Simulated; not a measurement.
# AsP: a listed cell, distorted in several ways, part 2 of 2

A set of self-consistent runs on AsP under moves of single atoms, further strains and shifts, distortions that keep the symmetry, other functionals, to map its energy surface near the listed cell.

DFT PBE, scalar-relativistic, plane waves, PAW. Earlier steps stand in the parts before.

## 6. A change within the space group

The change: strain xx, yy, zz, yz, xz, xy = +4.7, +4.7, -4.3, +0.0, +0.0, +0.0 %; atoms moved by 0.06 Å root mean square, at most 0.06 Å.

input.yaml reads:

```yaml
crystal:
  lattice:
    - [1.9294017665, 1.1139406292, 3.1835441832]
    - [-1.9294017665, 1.1139406292, 3.1835441832]
    - [0.0, -2.2278812586, 3.1835441832]
  atoms:
    - { symbol: P, position: [0.7665102674, 0.7665102674, 0.7665102674] }
    - { symbol: As, position: [0.2334897326, 0.2334897326, 0.2334897326] }
basis:
  ecutwfc: 420
kpoints:
  mp_grid: { grid: [15, 15, 15] }
hamiltonian:
  xc: pbe
scf:
  occupations: { method: gaussian, width: 0.1 }
output:
  forces: true
  stress: true
  eigenvalues: true
```

The program printed, shortened:

```text
Warning: RAYON_NUM_THREADS=1 ignored (pool sized by the plan → 1); use --threads N
[...]
Pseudopotentials: kind: paw
Pseudopotential: P, paw, valence charge 5, recommended cutoff 420 eV (normal), P.paw
Pseudopotential: As, paw, valence charge 15, recommended cutoff 420 eV (normal), As.paw
Functional definition: PBE
[...]
Crystal: 2 atoms, lattice volume = 41.053 Å³
Basis set: ecut = 420 eV, 833 PW (Γ), exchange–correlation on 54×54×54 points (8 copies of the dense FFT grid, shifted against one another)
Bands: 14, of which v1, the nominal top of the filled ones, is band 10 counted from 1 (9 counted from 0)
Symmetry: 6 space group operations
Space group: R3m (ITA 160), of the structure as read, at distance tolerance 3.4e-5 Å
k-points: 344 of 3375 (time reversal used)
[...]
SCF iter   1: F=—  HF=-5611.538250 eV  |F-HF|=—  |Δ(HF+E_count)|=         —  Δρ=2.28e-3  dr2=2.26e-3  ethr=1.77e-3  ⟨swp⟩=6.0  Hψ=28451  notcnv=0
[...]
SCF iter   6: F=-5611.537117 eV  HF=-5611.537117 eV  |F-HF|=4.60e-8  |Δ(HF+E_count)|=   6.73e-7  Δρ=1.39e-5  dr2=6.47e-8  ethr=5.00e-10  ⟨swp⟩=5.3  Hψ=26392  notcnv=0
[...]
SCF converged after 6 iterations
Free energy (F): -5611.537117 eV
[...]
E sigma→0 (E₀):  -5611.536749 eV
Entropy (-TS):   -0.000735 eV (-0.368 meV/atom)
Fermi energy:    8.856937 eV
[...]
--- Forces (eV/Å), atoms counted from 1 ---
  atom   1  P      0.00000000    -0.00000000     0.67059618
  atom   2  As     0.00000000     0.00000000    -0.67058756
[...]
--- Stress (GPa, compression-positive) ---
       -9.006287       0.000000       0.000000
        0.000000      -9.006287      -0.000000
        0.000000      -0.000000      -2.696570
  P = ⅓ Tr σ = -6.9030 GPa (-69.030 kbar)
--- Band table (eV; the first three rows and the last of 344) ---
  k-point 0: bands = ["-27.3306", "-27.3306", "-27.3118", "-27.3118", "-27.3054", "-5.4605", "3.9129", "6.8000", "6.8000", "7.2114", "11.4445", "12.1893", "12.1893", "14.8796"]
[...]
```

Run time: 15 s. Hardware: 1 thread of an Arm CPU, shared host; peak memory 0.49 GiB.

## 7. One atom moved

Against the listed cell: atom 1 (P) moved by 0.37 Å.

input.yaml reads:

```yaml
crystal:
  lattice:
    - [1.8426322155, 1.0638442056, 3.3262746275]
    - [-1.8426322155, 1.0638442056, 3.3262746275]
    - [0.0, -2.1276884113, 3.3262746275]
  atoms:
    - { symbol: P, position: [0.8633615703, 0.7926692211, 0.7569993582] }
    - { symbol: As, position: [0.227477, 0.227477, 0.227477] }
basis:
  ecutwfc: 420
kpoints:
  mp_grid: { grid: [15, 15, 15] }
hamiltonian:
  xc: pbe
scf:
  occupations: { method: gaussian, width: 0.1 }
output:
  forces: true
  stress: true
  eigenvalues: true
```

The program printed:

```text
Warning: RAYON_NUM_THREADS=1 ignored (pool sized by the plan → 1); use --threads N
Engine: dft, aarch64-unknown-linux-gnu
[... 4 set-up lines as earlier in the session ...]
  parameter kappa = 0.804
  parameter beta = 0.06672455060314922
  exchange = pbe_x(kappa = kappa, mu = beta*pi^2/3)
  correlation = pbe_c(beta = beta)
Crystal: 2 atoms, lattice volume = 39.122 Å³
Basis set: ecut = 420 eV, 773 PW (Γ), exchange–correlation on 54×54×54 points (8 copies of the dense FFT grid, shifted against one another)
Bands: 14, of which v1, the nominal top of the filled ones, is band 10 counted from 1 (9 counted from 0)
Symmetry: 1 space group operations
Space group: P1 (ITA 1), of the structure as read, at distance tolerance 3.4e-5 Å
k-points: 1688 of 3375 (time reversal used)
Non-local potential: P, projectors of the file, l = 0: 2, l = 1: 2, l = 2: 2
Non-local potential: As, projectors of the file, l = 0: 2, l = 1: 2, l = 2: 3, l = 3: 1
PAW form: soft (Blöchl's): semilocal exchange-correlation on the pseudo side does not see the compensation charge
PAW one-centre angular grid: P, 110 points (default); XC on 64 Gauss nodes
PAW one-centre angular grid: As, 590 points (default); XC on 64 Gauss nodes
Initial density: superposition of atomic densities (neutral atoms: chi_scale 0, normalization atom), corrected by the library's trained network
Initial wavefunctions: pseudopotential atomic-orbital guess
Functional: x = pbe(κ = 0.804, μ = 0.2195149727645171), c = pbe(β = 0.06672455060314922)
SCF iter   1: F=—  HF=-5611.085141 eV  |F-HF|=—  |Δ(HF+E_count)|=         —  Δρ=2.70e-3  dr2=2.72e-3  ethr=1.77e-3  ⟨swp⟩=5.7  Hψ=143739  notcnv=0
preconditioner: auto → Kerker (q_TF=auto, 2.440 Å⁻¹)  [metal: Δε(μ)=0.001 eV  Ē_g=10.680 eV  σ=0.100 eV  W_gap=0.01  n_scr=14 (ndim 8)  ℏωp=18.8 eV  f_vac=0.000  D(μ)=0.44/eV (n_scr^D=0)]
SCF iter   2: F=—  HF=-5611.084002 eV  |F-HF|=—  |Δ(HF+E_count)|=   1.14e-3  Δρ=1.60e-3  dr2=9.61e-4  ethr=1.36e-5  ⟨swp⟩=3.6  Hψ=58002  notcnv=0
SCF iter   3: F=—  HF=-5611.084043 eV  |F-HF|=—  |Δ(HF+E_count)|=   4.03e-5  Δρ=4.57e-4  dr2=9.55e-5  ethr=4.81e-6  ⟨swp⟩=2.0  Hψ=40645  notcnv=0
SCF iter   4: F=—  HF=-5611.083963 eV  |F-HF|=—  |Δ(HF+E_count)|=   7.94e-5  Δρ=2.11e-4  dr2=1.91e-5  ethr=4.78e-7  ⟨swp⟩=2.0  Hψ=40726  notcnv=0
SCF iter   5: F=—  HF=-5611.083964 eV  |F-HF|=—  |Δ(HF+E_count)|=   3.92e-7  Δρ=8.55e-5  dr2=3.11e-6  ethr=9.53e-8  ⟨swp⟩=2.1  Hψ=40786  notcnv=0
Error: SIGTERM received: cancelled by the caller after 5 completed SCF iterations
```

Run time: 45 s. Hardware: 1 thread of an Arm CPU, shared host.

The run hit its time limit, so its numbers aren't used.

## 8. A change within the space group

What differs from the listed cell: strain xx, yy, zz, yz, xz, xy = +2.1, +2.1, +0.6, +0.0, +0.0, +0.0 %; atoms moved by 0.03 Å root mean square, at most 0.03 Å.

input.yaml reads:

```yaml
crystal:
  lattice:
    - [1.8820092659, 1.0865785563, 3.3474629969]
    - [-1.8820092659, 1.0865785563, 3.3474629969]
    - [0.0, -2.1731571126, 3.3474629969]
  atoms:
    - { symbol: P, position: [0.7695166337, 0.7695166337, 0.7695166337] }
    - { symbol: As, position: [0.2304833663, 0.2304833663, 0.2304833663] }
basis:
  ecutwfc: 420
kpoints:
  mp_grid: { grid: [15, 15, 15] }
hamiltonian:
  xc: pbe
scf:
  occupations: { method: gaussian, width: 0.1 }
output:
  forces: true
  stress: true
  eigenvalues: true
```

The program printed, shortened:

```text
Warning: RAYON_NUM_THREADS=1 ignored (pool sized by the plan → 1); use --threads N
[...]
[... 4 set-up lines as earlier in the session ...]
[...]
Crystal: 2 atoms, lattice volume = 41.072 Å³
Basis set: ecut = 420 eV, 809 PW (Γ), exchange–correlation on 54×54×54 points (8 copies of the dense FFT grid, shifted against one another)
Bands: 14, of which v1, the nominal top of the filled ones, is band 10 counted from 1 (9 counted from 0)
[... 2 set-up lines as earlier in the session ...]
k-points: 344 of 3375 (time reversal used)
[...]
SCF iter   1: F=—  HF=-5611.627789 eV  |F-HF|=—  |Δ(HF+E_count)|=         —  Δρ=2.08e-3  dr2=1.89e-3  ethr=1.77e-3  ⟨swp⟩=5.9  Hψ=28313  notcnv=0
[...]
SCF iter   6: F=-5611.626900 eV  HF=-5611.626900 eV  |F-HF|=3.61e-8  |Δ(HF+E_count)|=   1.23e-6  Δρ=1.57e-5  dr2=9.85e-8  ethr=5.00e-10  ⟨swp⟩=5.2  Hψ=26422  notcnv=0
[...]
SCF converged after 6 iterations
Free energy (F): -5611.626900 eV
[...]
E sigma→0 (E₀):  -5611.626664 eV
Entropy (-TS):   -0.000472 eV (-0.236 meV/atom)
Fermi energy:    9.111476 eV
[...]
--- Forces (eV/Å), atoms counted from 1 ---
  atom   1  P      0.00000000    -0.00000000     0.66219839
  atom   2  As    -0.00000000    -0.00000000    -0.66217296
[...]
--- Stress (GPa, compression-positive) ---
       -5.717784      -0.000000      -0.000000
       -0.000000      -5.717784      -0.000000
       -0.000000       0.000000      -4.008081
  P = ⅓ Tr σ = -5.1479 GPa (-51.479 kbar)
--- Band table (eV; the first three rows and the last of 344) ---
  k-point 0: bands = ["-27.2856", "-27.2856", "-27.2641", "-27.2641", "-27.2572", "-5.5453", "3.9042", "6.7483", "6.9934", "6.9934", "11.1050", "12.0404", "12.0404", "15.3282"]
[...]
```

Wall time 15 s (1 thread of an Arm CPU, shared host); peak memory 0.49 GiB.

## 9. A distortion that keeps the symmetry

What differs from the listed cell: strain xx, yy, zz, yz, xz, xy = -1.2, -1.2, -7.2, +0.0, +0.0, +0.0 %; atoms moved by 0.03 Å root mean square, at most 0.03 Å.

Changes to input.yaml since step 8:

```diff
@@ -2,5 +2,5 @@
   lattice:
-    - [1.8820092659, 1.0865785563, 3.3474629969]
-    - [-1.8820092659, 1.0865785563, 3.3474629969]
-    - [0.0, -2.1731571126, 3.3474629969]
+    - [1.8196177391, 1.0505567915, 3.0851529798]
+    - [-1.8196177391, 1.0505567915, 3.0851529798]
+    - [0.0, -2.101113583, 3.0851529798]
   atoms:
```

The program printed, shortened:

```text
Warning: RAYON_NUM_THREADS=1 ignored (pool sized by the plan → 1); use --threads N
[...]
[... 4 set-up lines as earlier in the session ...]
[...]
Crystal: 2 atoms, lattice volume = 35.386 Å³
Basis set: ecut = 420 eV, 683 PW (Γ), exchange–correlation on 50×50×50 points (8 copies of the dense FFT grid, shifted against one another)
Bands: 14, of which v1, the nominal top of the filled ones, is band 10 counted from 1 (9 counted from 0)
[... 2 set-up lines as earlier in the session ...]
k-points: 344 of 3375 (time reversal used)
[...]
SCF iter   1: F=—  HF=-5611.618323 eV  |F-HF|=—  |Δ(HF+E_count)|=         —  Δρ=2.27e-3  dr2=1.71e-3  ethr=1.77e-3  ⟨swp⟩=5.9  Hψ=29362  notcnv=0
[...]
SCF iter   7: F=-5611.617511 eV  HF=-5611.617511 eV  |F-HF|=1.97e-9  |Δ(HF+E_count)|=   7.00e-8  Δρ=3.32e-6  dr2=4.45e-9  ethr=5.00e-10  ⟨swp⟩=6.4  Hψ=21912  notcnv=0
[...]
SCF converged after 7 iterations
Free energy (F): -5611.617511 eV
[...]
E sigma→0 (E₀):  -5611.617087 eV
Entropy (-TS):   -0.000849 eV (-0.424 meV/atom)
Fermi energy:    11.356156 eV
[...]
--- Forces (eV/Å), atoms counted from 1 ---
  atom   1  P      0.00000000     0.00000000    -0.29125300
  atom   2  As     0.00000000    -0.00000000     0.29124870
[...]
--- Stress (GPa, compression-positive) ---
        5.203689       0.000000       0.000000
        0.000000       5.203689      -0.000000
        0.000000      -0.000000       7.971380
  P = ⅓ Tr σ = 6.1263 GPa (61.263 kbar)
--- Band table (eV; the first three rows and the last of 344) ---
  k-point 0: bands = ["-25.1313", "-25.1313", "-25.1061", "-25.1061", "-25.0967", "-4.5826", "7.3162", "8.7879", "8.7879", "9.0959", "13.5202", "14.6452", "14.6452", "17.2889"]
[...]
```

Run time: 14 s. Hardware: 1 thread of an Arm CPU, shared host; peak memory 0.46 GiB.

## 10. All points side by side

This closing draws on all 2 parts.

| step | case | energy (meV/atom) | pressure (GPa) | largest force (eV/Å) | gap on the mesh (eV) |
| --- | --- | --- | --- | --- | --- |
| 2 | a change within the space group | +0.0 | 12.5 | 2.88 | 0.00 |
| 3 | one atom moved | -219.2 | -2.5 | 0.68 | 0.00 |
| 4 | a distortion that keeps the symmetry | +356.5 | 20.1 | 3.34 | 0.00 |
| 5 | functional and cell changed: r2SCAN | n/a | -9.4 | 0.89 | 0.00 |
| 6 | a change within the space group | -160.9 | -6.9 | 0.67 | 0.00 |
| 7 | one atom moved | timeout |  |  |  |
| 8 | a change within the space group | -205.9 | -5.1 | 0.66 | 0.00 |
| 9 | a distortion that keeps the symmetry | -201.1 | 6.1 | 0.29 | 0.00 |

Energies are counted from step 2, with the smearing taken to zero. Other atoms or functionals have another zero of energy (n/a). A gap of 0.00 means none on the mesh at this level.

**Reading.** Among the distorted cells of the listed formula and level the largest force, 3.34 eV/Å, comes in step 4, shared by 2 atoms. The distorted cells of the listed formula and level show no gap on the mesh.
